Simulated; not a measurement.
**BP (F-43m): how the settings move a single-point run**

Question: which choices in the input matter for BP (F-43m)?

Computed with an electronic-structure code (reference: DFT PBE, scalar-relativistic, plane waves, PAW, unless a step's input says otherwise).

1 further run of the same task is left out (set aside as unsound or not needed). Runs told in other sessions of the task aren't counted.

**1. The starting structure**

Symmetry: F-43m, No. 216, cubic system. Conventional cell: a = 4.538 Å, b = 4.538 Å, c = 4.538 Å, α = 90.00°, β = 90.00°, γ = 90.00°. Around B (site symmetry -43m) lie 4 P at 1.97 Å. P (site symmetry -43m) is surrounded by 4 B at 1.97 Å.

Structure file:

```
B P
1.0
     0.00000    2.26900    2.26900
     2.26900    0.00000    2.26900
     2.26900    2.26900    0.00000
B P
1 1
Direct
  0.00000 0.00000 0.00000
  0.75000 0.75000 0.75000
```

**2. The reference run**

File input.yaml:

```yaml
crystal:
  lattice:
    - [0.0, 2.2690012231, 2.2690012231]
    - [2.2690012231, 0.0, 2.2690012231]
    - [2.2690012231, 2.2690012231, 0.0]
  atoms:
    - { symbol: B, position: [0.0, 0.0, 0.0] }
    - { symbol: P, position: [0.75, 0.75, 0.75] }
basis:
  ecutwfc: 420
  ecutrho_ratio: 4
kpoints:
  mp_grid: { grid: [8, 8, 8] }
hamiltonian:
  xc: pbe
scf:
  occupations: { method: gaussian, width: 0.05 }
output:
  forces: true
  stress: true
  eigenvalues: true
```

The run is started by

```bash
> dft run input.yaml --threads 4 --pin off --max-ram 8192MiB --backend cpu --events-out ev --progress --plain --runs-dir out
```

From the output:

```text
[...]
Basis set: ecut = 420 eV, 459 PW (Γ), exchange–correlation on 48×48×48 points (8 copies of the dense FFT grid, shifted against one another)
[...]
k-points: 29 of 512 (time reversal used)
[...]
SCF iter   1: F=—  HF=-912.444474 eV  |F-HF|=—  |Δ(HF+E_count)|=         —  Δρ=1.54e-3  dr2=4.88e-4  ethr=1.77e-3  ⟨swp⟩=6.1  Hψ=2142  notcnv=0
preconditioner: auto → none  [insulator: Δε(μ)=1.269 eV  Ē_g=12.805 eV  σ=0.050 eV  W_gap=1.00  n_scr=0 (ndim 8)  ℏωp=21.7 eV  f_vac=0.000  D(μ)=0.00/eV (n_scr^D=0)  ε∞_Penn≈3.9]
SCF iter   2: F=—  HF=-912.444592 eV  |F-HF|=—  |Δ(HF+E_count)|=   1.17e-4  Δρ=8.73e-4  dr2=1.75e-4  ethr=6.10e-6  ⟨swp⟩=2.2  Hψ=593  notcnv=0
[...]
SCF iter   5: F=—  HF=-912.444578 eV  |F-HF|=—  |Δ(HF+E_count)|=   1.45e-6  Δρ=4.49e-5  dr2=5.98e-7  ethr=7.19e-8  ⟨swp⟩=2.0  Hψ=319  notcnv=0
SCF iter   6: F=-912.444578 eV  HF=-912.444578 eV  |F-HF|=3.89e-8  |Δ(HF+E_count)|=   1.57e-7  Δρ=1.35e-5  dr2=5.40e-8  ethr=1.25e-9  ⟨swp⟩=4.1  Hψ=1316  notcnv=0
[...]
SCF converged after 6 iterations
Free energy (F): -912.444578 eV
[...]
E sigma→0 (E₀):  -912.444578 eV
Fermi energy:    9.901078 eV
[...]
  P = ⅓ Tr σ = 1.1474 GPa (11.474 kbar)
[...]
```

Wall time 1.2 s (4 threads of Arm Neoverse V1, shared host); peak memory 0.26 GiB.

**3. Variant: xc lda**

Edit input.yaml of step 2 so:

```diff
@@ -14,3 +14,3 @@
 hamiltonian:
-  xc: pbe
+  xc: lda
 scf:
@@ -20,2 +20 @@
   stress: true
-  eigenvalues: true
```

The run is started by

```bash
> dft run input.yaml --threads 4 --pin off --max-ram 8192MiB --backend cpu --events-out ev --progress --plain --runs-dir out
```

The log of the run, cut to the lines that bear on the results:

```text
Warning: RAYON_NUM_THREADS=4 ignored (pool sized by the plan → 4); use --threads N
[...]
Pseudopotentials: kind: paw
Pseudopotential: B, paw, valence charge 3, recommended cutoff 420 eV (normal), B.paw
Pseudopotential: P, paw, valence charge 5, recommended cutoff 420 eV (normal), P.paw
Functional definition: SPW92
[...]
Crystal: 2 atoms, lattice volume = 23.363 Å³
Basis set: ecut = 420 eV, 459 PW (Γ)
Bands: 8, of which v1, the nominal top of the filled ones, is band 4 counted from 1 (3 counted from 0)
Symmetry: 24 space group operations
Space group: F-43m (ITA 216), of the structure as read, at distance tolerance 2.9e-5 Å
k-points: 29 of 512 (time reversal used)
[...]
SCF iter   1: F=—  HF=-876.624786 eV  |F-HF|=—  |Δ(HF+E_count)|=         —  Δρ=5.27e-3  dr2=5.27e-3  ethr=1.77e-3  ⟨swp⟩=6.2  Hψ=2147  notcnv=0
[...]
SCF iter   6: F=-876.623617 eV  HF=-876.623617 eV  |F-HF|=6.43e-9  |Δ(HF+E_count)|=   6.52e-8  Δρ=5.99e-6  dr2=9.47e-9  ethr=1.25e-9  ⟨swp⟩=4.8  Hψ=744  notcnv=0
[...]
SCF converged after 6 iterations
Free energy (F): -876.623617 eV
[...]
E sigma→0 (E₀):  -876.623617 eV
Fermi energy:    9.663773 eV
[...]
--- Forces (eV/Å), atoms counted from 1 ---
  atom   1  B     -0.00000000     0.00000000    -0.00000000
  atom   2  P      0.00000000    -0.00000000     0.00000000
[...]
--- Stress (GPa, compression-positive) ---
       -5.211415       0.000000       0.000000
        0.000000      -5.211415       0.000000
       -0.000000       0.000000      -5.211415
  P = ⅓ Tr σ = -5.2114 GPa (-52.114 kbar)
```

It took 0.36 s on 4 threads of Arm Neoverse V1, shared host; peak memory 0.26 GiB.

After a change of functional the difference of the totals has no physical meaning; the pressure goes from 1.1 to -5.2 GPa and the gap on the mesh goes from 1.27 to 1.22 eV. At this fixed cell a lower pressure means that this functional prefers a smaller volume than the reference. Cost: 0.36 s against 1.2 s.

**4. Variant: starting moments, occupations.width 0.001, spin_polarized true**

File input.yaml:

```yaml
crystal:
  lattice:
    - [0.0, 2.2690012231, 2.2690012231]
    - [2.2690012231, 0.0, 2.2690012231]
    - [2.2690012231, 2.2690012231, 0.0]
  atoms:
    - { symbol: B, position: [0.0, 0.0, 0.0], spin: 2.0 }
    - { symbol: P, position: [0.75, 0.75, 0.75], spin: 2.0 }
basis:
  ecutwfc: 420
  ecutrho_ratio: 4
kpoints:
  mp_grid: { grid: [8, 8, 8] }
hamiltonian:
  xc: pbe
scf:
  occupations: { method: gaussian, width: 0.001 }
output:
  forces: true
  stress: true
magnetization:
  spin_polarized: true
```

The run is started by

```bash
> dft run input.yaml --threads 4 --pin off --max-ram 8192MiB --backend cpu --events-out ev --progress --plain --runs-dir out
```

The log of the run, cut to the lines that bear on the results:

```text
Warning: RAYON_NUM_THREADS=4 ignored (pool sized by the plan → 4); use --threads N
[...]
Pseudopotentials: kind: paw
Pseudopotential: B, paw, valence charge 3, recommended cutoff 420 eV (normal), B.paw
Pseudopotential: P, paw, valence charge 5, recommended cutoff 420 eV (normal), P.paw
Functional definition: PBE
[...]
Crystal: 2 atoms, lattice volume = 23.363 Å³
Basis set: ecut = 420 eV, 459 PW (Γ), exchange–correlation on 48×48×48 points (8 copies of the dense FFT grid, shifted against one another)
Bands: 10, of which v1, the nominal top of the filled ones, is band 4 counted from 1 (3 counted from 0)
Symmetry: 24 space group operations
Space group: F-43m (ITA 216), of the structure as read, at distance tolerance 2.9e-5 Å
Magnetic group: BNS 216.74 (UNI 1576), of the structure as read, at distance tolerance 2.9e-5 Å
k-points: 29 of 512 (time reversal used)
[...]
Starting moments: Σ|m| = 4 μB on 2 of 2 sites
[...]
WARN: the starting moments were not kept: the SCF closed with an absolute magnetisation of 1.5e-6 μB, where they sum to 4 μB in size (2 sites). That is at most 0.1 of that sum. Measured as dr2_m measures the in/out step, that magnetisation stands 4.5e-13 eV from none, at or under the [...]
SCF converged after 14 iterations
Magnetization: 0.0000 μB (4.0000 up, 4.0000 down)
Absolute magnetization: 0.0000 μB (∫|ρ↑−ρ↓|, with the PAW one-centre terms)
Spin contamination: 0.0000 ħ² per cell (⟨S²⟩ above its minimum at these occupations)
Per-site moments (μB) at R_I (Å): [(2.3622019793779034e-7, 0.810567738924307), (1.3812448844776927e-7, 0.810567738924307)]
Free energy (F): -912.444578 eV
[...]
E sigma→0 (E₀):  -912.444578 eV
Fermi energy:    9.901722 eV
[...]
--- Forces (eV/Å), atoms counted from 1 ---
  atom   1  B     -0.00000000     0.00000000     0.00000000
  atom   2  P      0.00000000    -0.00000000     0.00000000
[...]
--- Stress (GPa, compression-positive) ---
        1.145839      -0.000000      -0.000000
       -0.000000       1.145839       0.000000
        0.000000       0.000000       1.145839
  P = ⅓ Tr σ = 1.1458 GPa (11.458 kbar)
```

Wall time 0.97 s (4 threads of Arm Neoverse V1, shared host); peak memory 0.26 GiB.

With the changed spin polarisation and smearing the energy stays within 0.5 meV/atom: no moment survives, so both runs end on the same non-magnetic state.

**5. Side by side**

```csv
run,ending,energy change,pressure (GPa),gap (eV),force (eV/Å),cycles,time
reference,converged,0,1.1,1.27,0.00,6,1.2 s
1: xc lda,converged,not comparable,-5.2,1.22,0.00,6,0.36 s
"2: starting moments, occupations.width 0.001, spin_polarized true",converged,0.0 meV/atom (σ→0),1.1,1.27,0.00,14,0.97 s
```

Residual by cycle in the longest SCF loop of each run; runs are numbered as in the table. The quantity is the density residual dr2, in eV.

```csv
cycle,reference,run 1,run 2
1,4.9e-4,0.00527,1.94
2,1.7e-4,8.4e-4,0.492
3,1.9e-5,1.3e-4,0.0474
5,6.0e-7,5.6e-7,6.4e-4
6,5.4e-8,9.5e-9,3.1e-5
7,-,-,2.8e-6
8,-,-,2.0e-6
9,-,-,1.1e-6
10,-,-,1.2e-6
12,-,-,2.4e-10
13,-,-,5.2e-11
14,-,-,7.7e-13
```

«starting moments, occupations.width 0.001, spin_polarized true» leaves the energy as it was. The pressure spans -5.2 to 1.1 GPa over the reference and the converged variants. The gap spans 1.22 to 1.27 eV over the reference and the converged variants.

These are semilocal Kohn-Sham gaps, which aren't the measured quantity. Such gaps usually fall short of the measured ones.
